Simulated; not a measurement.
**C₃H₁₀AlN: a spread of methods and bases**

How do the results and run time of C₃H₁₀AlN respond when the settings are drawn wide?

Method: the settings change from run to run; program: unnamed code, Gaussian basis.

**1. The relaxed structure**

The structure was relaxed beforehand with PBE0-D4 in a triple-zeta def2 set.

SMILES `C[CH](C)[AlH][NH2]`, 15 atoms, charge 0, spin multiplicity 1.

Atoms are counted from 1 here; the program's logs count them from 0.

Bond lengths: C1–C2 1.527 Å, C1–H6 1.095 Å, C1–H7 1.097 Å, C1–H8 1.094 Å, C2–C3 1.530 Å, C2–Al4 1.968 Å, C2–H9 1.101 Å, C3–H10 1.096 Å, C3–H11 1.094 Å, C3–H12 1.097 Å, Al4–N5 1.771 Å, Al4–H13 1.590 Å, N5–H14 1.007 Å, N5–H15 1.007 Å. Angles: C2–C1–H6 111.5°, C2–C1–H7 111.5°, C2–C1–H8 112.3°, H6–C1–H7 106.8°, H6–C1–H8 107.3°, H7–C1–H8 107.2°, C1–C2–C3 111.2°, C1–C2–Al4 113.3°, C1–C2–H9 107.8°, C3–C2–Al4 111.4°, C3–C2–H9 107.2°, Al4–C2–H9 105.5°, C2–C3–H10 111.5°, C2–C3–H11 112.3°, C2–C3–H12 111.4°, H10–C3–H11 107.2°, H10–C3–H12 106.7°, H11–C3–H12 107.3° and more.

**2. revPBE0/def2-TZVPD**

Set apart from the defaults: charge +1, multiplicity 2, D3(BJ) dispersion.

File in.yaml:

```yaml
crystal:
  periodic: [false, false, false]
  atoms:
    - {symbol: C, position_ang: [-0.969422, -0.722597, 0.934379]}
    - {symbol: C, position_ang: [0.303327, 0.081682, 0.679874]}
    - {symbol: C, position_ang: [1.541532, -0.817008, 0.716175]}
    - {symbol: Al, position_ang: [0.234976, 1.143824, -0.975917]}
    - {symbol: N, position_ang: [-1.241235, 1.148635, -1.953537]}
    - {symbol: H, position_ang: [-1.139713, -1.463597, 0.146209]}
    - {symbol: H, position_ang: [-0.914125, -1.273840, 1.881368]}
    - {symbol: H, position_ang: [-1.858729, -0.087358, 0.980414]}
    - {symbol: H, position_ang: [0.408700, 0.813358, 1.495461]}
    - {symbol: H, position_ang: [1.502876, -1.586850, -0.062266]}
    - {symbol: H, position_ang: [2.468234, -0.254287, 0.569920]}
    - {symbol: H, position_ang: [1.626558, -1.342650, 1.675221]}
    - {symbol: H, position_ang: [1.456800, 2.009644, -1.509493]}
    - {symbol: H, position_ang: [-1.358254, 1.659288, -2.813706]}
    - {symbol: H, position_ang: [-2.083226, 0.641057, -1.734504]}
basis:
  gaussian: {orbitals: def2-TZVPD}
total_charge: 1
magnetization: {spin_polarized: true, initial_magnetization: 1}
hamiltonian: {xc: {name: revPBE0}, dispersion: d3bj}
```

On the command line:

```
> dft run in.yaml --threads 2 --pin off --events-out ev --progress --plain --max-ram 32768MiB --backend cuda --devices 0, --max-vram 18GiB
```

The log of the run:

```text
Functional definition: revPBE0
  name "revPBE0"
  cite "Zhang & Yang, Phys. Rev. Lett. 80, 890 (1998) doi:10.1103/PhysRevLett.80.890"
  cite "Adamo & Barone, J. Chem. Phys. 110, 6158 (1999) doi:10.1063/1.478522"
  cite "Perdew, Burke & Ernzerhof, Phys. Rev. Lett. 77, 3865 (1996) doi:10.1103/PhysRevLett.77.3865"
  parameter a = 0.25
  parameter kappa = 1.245
  parameter beta = 0.06672455060314922
  exchange = (1 - a)*pbe_x(kappa = kappa, mu = beta*pi^2/3) + a*exact_x
  correlation = pbe_c(beta = beta)
1505 factors; their error is unknown
mean field evaluation 1: about -11322.6096 eV, gradient 7.9e1 eV
mean field evaluation 2: about -11235.7873 eV, gradient 1.4e2 eV
mean field evaluation 4: about -11350.4618 eV, gradient 1.4e1 eV
mean field evaluation 8: about -11351.7862 eV, gradient 6.1e-1 eV
mean field evaluation 16: about -11351.7969 eV, gradient 2.1e-1 eV
mean field evaluation 32: about -11351.7831 eV, gradient 8.1e-2 eV
mean field -11351.78978075 eV, -417.1705799231 hartree, gradient 1.5e-5 eV, S^2 0.759152; 3 other end points of the search recorded, 0 dependent functions left out
reference -11351.78982963 eV, -417.1705817192 hartree; 24, 23 occupied and 257, 258 virtual orbitals, 1505 factors
Total energy: -11352.43888598 eV, -417.1944341004 hartree
```

It took 21 s on 1 × H100 (card shared with other runs) with 2 threads of AMD EPYC 7R13, shared host; peak host memory 0.93 GiB.

⟨S²⟩ 0.759.

**3. wB97X/pcseg-2**

Set apart from the defaults: multiplicity 3, restricted open-shell orbitals.

Changes to in.yaml since step 2:

```diff
@@ -19,5 +19,4 @@
 basis:
-  gaussian: {orbitals: def2-TZVPD}
-total_charge: 1
-magnetization: {spin_polarized: true, initial_magnetization: 1}
-hamiltonian: {xc: {name: revPBE0}, dispersion: d3bj}
+  gaussian: {orbitals: pcseg-2}
+magnetization: {spin_polarized: false, initial_magnetization: 2}
+hamiltonian: {xc: {name: wB97X}}
```

Same command.

The log of the run:

```text
Functional definition: wB97X
  name "wB97X"
  cite "Chai & Head-Gordon, J. Chem. Phys. 128, 084106 (2008) doi:10.1063/1.2834918"
  cite "Becke, J. Chem. Phys. 107, 8554 (1997) doi:10.1063/1.475007"
  parameter omega = 0.3/bohr
  parameter cx = 0.157706
  parameter cx1 = 0.726479
  parameter cx2 = 1.04760
  parameter cx3 = -5.70635
  parameter cx4 = 13.2794
  parameter css1 = -4.33879
  parameter css2 = 18.2308
  parameter css3 = -31.7430
  parameter css4 = 17.2901
  parameter cos1 = 2.37031
  parameter cos2 = -11.3995
  parameter cos3 = 6.58405
  parameter cos4 = -3.78132
  # The coefficients of nought are those of the uniform gas.
  exchange = spin_sum(e_x_unif_sr(omega)*poly(b97_u_x, 1 - cx, cx1, cx2, cx3, cx4)) + cx*exact_x_sr(omega)
      + exact_x_lr(omega)
  correlation = spin_sum(e_c_pw_same_spin*poly(b97_u_same, 1, css1, css2, css3, css4))
      + integral(e_c_pw_opposite_spin*poly(b97_u_opposite, 1, cos1, cos2, cos3, cos4))
1415 factors; their error is unknown
402 factors; integrals over basis functions are off by at most 9.4e-6 eV
mean field evaluation 1: about -11345.2932 eV, gradient 7.0e1 eV
mean field evaluation 2: about -11335.6803 eV, gradient 8.4e1 eV
mean field evaluation 4: about -11356.0845 eV, gradient 1.1e1 eV
mean field evaluation 8: about -11357.2830 eV, gradient 1.2e0 eV
mean field evaluation 16: about -11357.4213 eV, gradient 4.9e-1 eV
mean field evaluation 32: about -11357.4216 eV, gradient 9.2e-6 eV
mean field evaluation 64: about -11357.0904 eV, gradient 2.5e-1 eV
mean field -11357.42159222 eV, -417.3775451773 hartree, gradient 2.5e-5 eV, S^2 2.000000; 6 other end points of the search recorded, 0 dependent functions left out
reference -11357.42156711 eV, -417.3775442546 hartree; 25, 23 occupied and 269, 271 virtual orbitals, 1415 factors
Total energy: -11357.42156711 eV, -417.3775442546 hartree
```

Wall time 41 s (1 × H100 (card shared with other runs) with 2 threads of AMD EPYC 7R13, shared host); peak host memory 1 GiB.

**4. PBE0-DH/ANO-RCC-VTZP**

Options: charge +1, multiplicity 2.

Changes to in.yaml since step 3:

```diff
@@ -19,4 +19,5 @@
 basis:
-  gaussian: {orbitals: pcseg-2}
-magnetization: {spin_polarized: false, initial_magnetization: 2}
-hamiltonian: {xc: {name: wB97X}}
+  gaussian: {orbitals: ANO-RCC-VTZP}
+total_charge: 1
+magnetization: {spin_polarized: true, initial_magnetization: 1}
+hamiltonian: {xc: {name: PBE0-DH}}
```

The command is unchanged.

The log of the run:

```text
Functional definition: PBE0-DH
  name "PBE0-DH"
  cite "Brémond & Adamo, J. Chem. Phys. 135, 024106 (2011) doi:10.1063/1.3604569"
  cite "Perdew, Burke & Ernzerhof, Phys. Rev. Lett. 77, 3865 (1996) doi:10.1103/PhysRevLett.77.3865"
  parameter a = 1/2
  parameter c = 1/8
  exchange = (1 - a)*pbe_x + a*exact_x
  correlation = (1 - c)*pbe_c + c*(mp2_os + mp2_ss)
1699 factors; integrals over basis functions are off by at most 1.1e-3 eV
mean field evaluation 1: about -11336.3345 eV, gradient 6.6e1 eV
mean field evaluation 2: about -11336.4021 eV, gradient 6.6e1 eV
mean field evaluation 4: about -11354.5739 eV, gradient 1.9e1 eV
mean field evaluation 8: about -11356.6083 eV, gradient 8.3e-1 eV
mean field evaluation 16: about -11356.6435 eV, gradient 3.4e-2 eV
mean field evaluation 32: about -11356.6436 eV, gradient 2.7e-5 eV
mean field evaluation 64: about -11337.0504 eV, gradient 4.9e1 eV
mean field evaluation 96: about -11356.2110 eV, gradient 4.7e0 eV
mean field -11356.64358874 eV, -417.3489540766 hartree, gradient 4.6e-6 eV, S^2 0.760038; 4 other end points of the search recorded, 0 dependent functions left out
9 core orbitals not correlated: weight in the atoms' cores, before any rotation towards them, 1.000 or more for the frozen orbitals, at most 0.000 for the correlated occupied ones
reference -11356.64361613 eV, -417.3489550831 hartree; 15, 14 occupied and 270, 271 virtual orbitals, 1699 factors
second order -26.92849238 eV of doubles, -0.00000000 eV of singles
Total energy: -11360.00967767 eV, -417.4726555634 hartree
Relativity: scalar
```

Run time: 30 s. Hardware: 1 × H100 (card shared with other runs) with 2 threads of AMD EPYC 7R13, shared host; peak host memory 1.6 GiB.

⟨S²⟩ 0.760.

**5. PBEsol/ANO-RCC-VTZP**

This run has charge +1, multiplicity 2, atoms shaken by 0.08 Å, a grid of angular degree 11.

File in.yaml:

```yaml
crystal:
  periodic: [false, false, false]
  atoms:
    - {symbol: C, position_ang: [-0.756743, -0.825479, 0.939917]}
    - {symbol: C, position_ang: [0.346001, -0.084424, 0.615332]}
    - {symbol: C, position_ang: [1.714000, -0.818301, 0.711427]}
    - {symbol: Al, position_ang: [0.215943, 1.244707, -1.080101]}
    - {symbol: N, position_ang: [-1.298618, 1.137648, -1.991391]}
    - {symbol: H, position_ang: [-1.112300, -1.520120, 0.175963]}
    - {symbol: H, position_ang: [-1.003336, -1.291800, 1.753075]}
    - {symbol: H, position_ang: [-1.740110, 0.004725, 1.102015]}
    - {symbol: H, position_ang: [0.469005, 0.759245, 1.441522]}
    - {symbol: H, position_ang: [1.441807, -1.605885, -0.125448]}
    - {symbol: H, position_ang: [2.495974, -0.280243, 0.725881]}
    - {symbol: H, position_ang: [1.658097, -1.463128, 1.548072]}
    - {symbol: H, position_ang: [1.474804, 1.887722, -1.522367]}
    - {symbol: H, position_ang: [-1.422191, 1.841596, -2.837577]}
    - {symbol: H, position_ang: [-2.169140, 0.657068, -1.762503]}
basis:
  gaussian: {orbitals: ANO-RCC-VTZP, final_grid: {core_spheres: 5, valence_spheres: 4, degree: 11}}
total_charge: 1
magnetization: {spin_polarized: true, initial_magnetization: 1}
hamiltonian: {xc: {name: PBEsol}}
output: {forces: true}
```

The command is unchanged.

The log of the run:

```text
Functional definition: PBEsol
  name "PBEsol"
  cite "Perdew et al., Phys. Rev. Lett. 100, 136406 (2008) doi:10.1103/PhysRevLett.100.136406"
  cite "Perdew, Burke & Ernzerhof, Phys. Rev. Lett. 77, 3865 (1996) doi:10.1103/PhysRevLett.77.3865"
  parent pbesol
  exchange = pbesol_x
  correlation = pbesol_c
1823 factors; their error is unknown
mean field evaluation 1: about -11274.4839 eV, gradient 1.0e2 eV
mean field evaluation 2: about -10949.6592 eV, gradient 2.1e2 eV
mean field evaluation 4: about -11313.2158 eV, gradient 4.3e1 eV
mean field evaluation 8: about -11319.0079 eV, gradient 2.1e1 eV
mean field evaluation 16: about -11318.1790 eV, gradient 2.3e1 eV
mean field evaluation 32: about -11323.1532 eV, gradient 1.4e0 eV
mean field -11323.21438471 eV, -416.1204534879 hartree, gradient 1.2e-5 eV, S^2 0.751854; 4 other end points of the search recorded, 0 dependent functions left out
the calculation of the forces begins
reference -11323.21442928 eV, -416.1204551256 hartree; 24, 23 occupied and 270, 271 virtual orbitals, 1823 factors
Total energy: -11323.21442928 eV, -416.1204551256 hartree
Relativity: scalar
Atom 0 at    -0.756743    -0.825479     0.939917 Å, force    -5.954953     3.686303    -5.080142 eV/Å
Atom 1 at     0.346001    -0.084424     0.615332 Å, force     5.381494     2.675977     4.062206 eV/Å
Atom 2 at     1.714000    -0.818301     0.711427 Å, force    -8.779143    -4.274320    -3.939983 eV/Å
Atom 3 at     0.215943     1.244707    -1.080101 Å, force    -1.583920    -0.836999     0.123277 eV/Å
Atom 4 at    -1.298618     1.137648    -1.991391 Å, force     0.057161     1.655798    -1.682413 eV/Å
Atom 5 at    -1.112300    -1.520120     0.175963 Å, force    -0.010436    -0.534409    -0.498441 eV/Å
Atom 6 at    -1.003336    -1.291800     1.753075 Å, force    -0.328169    -3.159991     5.850743 eV/Å
Atom 7 at    -1.740110     0.004725     1.102015 Å, force     2.123408    -1.896248    -0.847156 eV/Å
Atom 8 at     0.469005     0.759245     1.441522 Å, force    -0.514747    -0.200472    -1.809532 eV/Å
Atom 9 at     1.441807    -1.605885    -0.125448 Å, force     1.929117     0.843912     0.951629 eV/Å
Atom 10 at     2.495974    -0.280243     0.725881 Å, force     6.205210     3.896233    -0.610503 eV/Å
Atom 11 at     1.658097    -1.463128     1.548072 Å, force    -0.111551    -0.899179     1.716996 eV/Å
Atom 12 at     1.474804     1.887722    -1.522367 Å, force     1.445754     0.646810    -0.236792 eV/Å
Atom 13 at    -1.422191     1.841596    -2.837577 Å, force     0.084627    -1.722109     2.156182 eV/Å
Atom 14 at    -2.169140     0.657068    -1.762503 Å, force     0.056148     0.118694    -0.156072 eV/Å
Dipole moment:    -0.127832     0.054571     0.177082 e Å
```

Wall time 13 s (1 × H100 (card shared with other runs) with 2 threads of AMD EPYC 7R13, shared host); peak host memory 1 GiB.

Largest force 10.529 eV/Å, ⟨S²⟩ 0.752.

**6. PBE0-DH/aug-pcseg-2**

File in.yaml:

```yaml
crystal:
  periodic: [false, false, false]
  atoms:
    - {symbol: C, position_ang: [-0.969422, -0.722597, 0.934379]}
    - {symbol: C, position_ang: [0.303327, 0.081682, 0.679874]}
    - {symbol: C, position_ang: [1.541532, -0.817008, 0.716175]}
    - {symbol: Al, position_ang: [0.234976, 1.143824, -0.975917]}
    - {symbol: N, position_ang: [-1.241235, 1.148635, -1.953537]}
    - {symbol: H, position_ang: [-1.139713, -1.463597, 0.146209]}
    - {symbol: H, position_ang: [-0.914125, -1.273840, 1.881368]}
    - {symbol: H, position_ang: [-1.858729, -0.087358, 0.980414]}
    - {symbol: H, position_ang: [0.408700, 0.813358, 1.495461]}
    - {symbol: H, position_ang: [1.502876, -1.586850, -0.062266]}
    - {symbol: H, position_ang: [2.468234, -0.254287, 0.569920]}
    - {symbol: H, position_ang: [1.626558, -1.342650, 1.675221]}
    - {symbol: H, position_ang: [1.456800, 2.009644, -1.509493]}
    - {symbol: H, position_ang: [-1.358254, 1.659288, -2.813706]}
    - {symbol: H, position_ang: [-2.083226, 0.641057, -1.734504]}
basis:
  gaussian: {orbitals: aug-pcseg-2}
hamiltonian: {xc: {name: PBE0-DH}}
```

The command is unchanged.

The log of the run:

```text
Functional definition: PBE0-DH
  name "PBE0-DH"
  cite "Brémond & Adamo, J. Chem. Phys. 135, 024106 (2011) doi:10.1063/1.3604569"
  cite "Perdew, Burke & Ernzerhof, Phys. Rev. Lett. 77, 3865 (1996) doi:10.1103/PhysRevLett.77.3865"
  parameter a = 1/2
  parameter c = 1/8
  exchange = (1 - a)*pbe_x + a*exact_x
  correlation = (1 - c)*pbe_c + c*(mp2_os + mp2_ss)
2748 factors; integrals over basis functions are off by at most 9.8e-4 eV
mean field evaluation 1: about -11338.2440 eV, gradient 7.8e1 eV
mean field evaluation 2: about -11338.3290 eV, gradient 7.8e1 eV
mean field evaluation 4: about -11351.3283 eV, gradient 7.5e0 eV
mean field evaluation 8: about -11351.4633 eV, gradient 6.4e-1 eV
mean field evaluation 16: about -11351.4642 eV, gradient 2.1e-4 eV
mean field -11351.46424195 eV, -417.1586165929 hartree, gradient 5.7e-6 eV, S^2 0.000000; 0 other end points of the search recorded, 0 dependent functions left out
9 core orbitals not correlated: weight in the atoms' cores, before any rotation towards them, 1.000 or more for the frozen orbitals, at most 0.000 for the correlated occupied ones
reference -11351.46428096 eV, -417.1586180264 hartree; 15, 15 occupied and 440, 440 virtual orbitals, 2748 factors
second order -27.67473416 eV of doubles, -0.00000000 eV of singles
Total energy: -11354.92362273 eV, -417.2857464917 hartree
```

It took 14 s on 1 × H100 (card shared with other runs) with 2 threads of AMD EPYC 7R13, shared host; peak host memory 3 GiB.

**7. B2GP-PLYP/pcseg-2**

This run has multiplicity 3, atoms shaken by 0.08 Å, density fitting with cc-pVTZ-jkfit.

File in.yaml:

```yaml
crystal:
  periodic: [false, false, false]
  atoms:
    - {symbol: C, position_ang: [-0.948611, -0.618011, 1.069562]}
    - {symbol: C, position_ang: [0.231575, 0.052370, 0.506151]}
    - {symbol: C, position_ang: [1.455144, -0.747766, 0.708712]}
    - {symbol: Al, position_ang: [0.191818, 1.020696, -1.051212]}
    - {symbol: N, position_ang: [-1.265764, 1.113478, -1.909502]}
    - {symbol: H, position_ang: [-1.152139, -1.460338, 0.225286]}
    - {symbol: H, position_ang: [-0.958841, -1.273275, 1.880313]}
    - {symbol: H, position_ang: [-1.912107, -0.041151, 1.014555]}
    - {symbol: H, position_ang: [0.533625, 0.724318, 1.550740]}
    - {symbol: H, position_ang: [1.523669, -1.552710, -0.055129]}
    - {symbol: H, position_ang: [2.449936, -0.278810, 0.543731]}
    - {symbol: H, position_ang: [1.475075, -1.365346, 1.629479]}
    - {symbol: H, position_ang: [1.465138, 1.995996, -1.530744]}
    - {symbol: H, position_ang: [-1.287556, 1.697996, -2.781182]}
    - {symbol: H, position_ang: [-2.081577, 0.701555, -1.693200]}
basis:
  gaussian: {orbitals: pcseg-2, fitting: {mean_field: cc-pVTZ-jkfit}}
magnetization: {spin_polarized: true, initial_magnetization: 2}
hamiltonian: {xc: {name: B2GP-PLYP}}
output: {forces: true}
```

The command is unchanged.

The log of the run:

```text
Functional definition: B2GP-PLYP
  name "B2GP-PLYP"
  cite "Karton, Tarnopolsky, Lamère, Schatz & Martin, J. Phys. Chem. A 112, 12868 (2008) doi:10.1021/jp801805p"
  cite "Becke, Phys. Rev. A 38, 3098 (1988) doi:10.1103/PhysRevA.38.3098"
  cite "Lee, Yang & Parr, Phys. Rev. B 37, 785 (1988) doi:10.1103/PhysRevB.37.785"
  parameter a = 0.65
  parameter c = 0.36
  exchange = (1 - a)*b88_x + a*exact_x
  correlation = (1 - c)*lyp_c + c*(mp2_os + mp2_ss)
737 factors; integrals over basis functions are off by at most 8.2e-1 eV
mean field evaluation 1: about -11325.9321 eV, gradient 4.9e1 eV
mean field evaluation 2: about -11325.9336 eV, gradient 4.9e1 eV
mean field evaluation 4: about -11337.0036 eV, gradient 4.0e0 eV
mean field evaluation 8: about -11337.3253 eV, gradient 4.2e-1 eV
mean field evaluation 16: about -11337.3668 eV, gradient 6.6e-2 eV
mean field evaluation 32: about -11337.3672 eV, gradient 1.2e-5 eV
mean field evaluation 64: about -11337.2700 eV, gradient 3.5e0 eV
mean field -11337.61256134 eV, -416.6495767193 hartree, gradient 2.8e-6 eV, S^2 2.008139; 7 other end points of the search recorded, 0 dependent functions left out
9 core orbitals not correlated: weight in the atoms' cores, before any rotation towards them, 1.000 or more for the frozen orbitals, at most 0.000 for the correlated occupied ones
reference -11337.61272396 eV, -416.6495826956 hartree; 16, 14 occupied and 269, 271 virtual orbitals, 737 factors
second order -24.64111935 eV of doubles, -0.00000000 eV of singles
the calculation of the forces begins
Total energy: -11346.48352693 eV, -416.9755786917 hartree
Atom 0 at    -0.948611    -0.618011     1.069562 Å, force    -3.413033    -2.317626    -5.093681 eV/Å
Atom 1 at     0.231575     0.052370     0.506151 Å, force     1.399776     2.693487     7.128163 eV/Å
Atom 2 at     1.455144    -0.747766     0.708712 Å, force     2.349300    -3.326012    -1.514074 eV/Å
Atom 3 at     0.191818     1.020696    -1.051212 Å, force     7.663569     0.041740     0.572092 eV/Å
Atom 4 at    -1.265764     1.113478    -1.909502 Å, force    -1.737743     3.557231    -4.619717 eV/Å
Atom 5 at    -1.152139    -1.460338     0.225286 Å, force    -0.102999     1.376198     1.448370 eV/Å
Atom 6 at    -0.958841    -1.273275     1.880313 Å, force     0.701820    -0.236931     1.967694 eV/Å
Atom 7 at    -1.912107    -0.041151     1.014555 Å, force     1.021894    -0.309257     0.450250 eV/Å
Atom 8 at     0.533625     0.724318     1.550740 Å, force    -1.059914    -0.137571    -2.675845 eV/Å
Atom 9 at     1.523669    -1.552710    -0.055129 Å, force    -0.233014     0.168559     0.051673 eV/Å
Atom 10 at     2.449936    -0.278810     0.543731 Å, force    -0.913727     0.274059     0.512906 eV/Å
Atom 11 at     1.475075    -1.365346     1.629479 Å, force    -0.032780     0.911328    -0.083767 eV/Å
Atom 12 at     1.465138     1.995996    -1.530744 Å, force    -1.235146    -0.135682     0.461959 eV/Å
Atom 13 at    -1.287556     1.697996    -2.781182 Å, force    -0.366281    -0.693021     0.643438 eV/Å
Atom 14 at    -2.081577     0.701555    -1.693200 Å, force    -4.041723    -1.866503     0.750539 eV/Å
Dipole moment:    -1.051296     0.355788    -0.222826 e Å
```

It took 28 s on 1 × H100 (card shared with other runs) with 2 threads of AMD EPYC 7R13, shared host; peak host memory 1.2 GiB.

Largest force 7.748 eV/Å, dipole 5.44 D, ⟨S²⟩ 2.008.

(Part 1 of 2 ends here.)
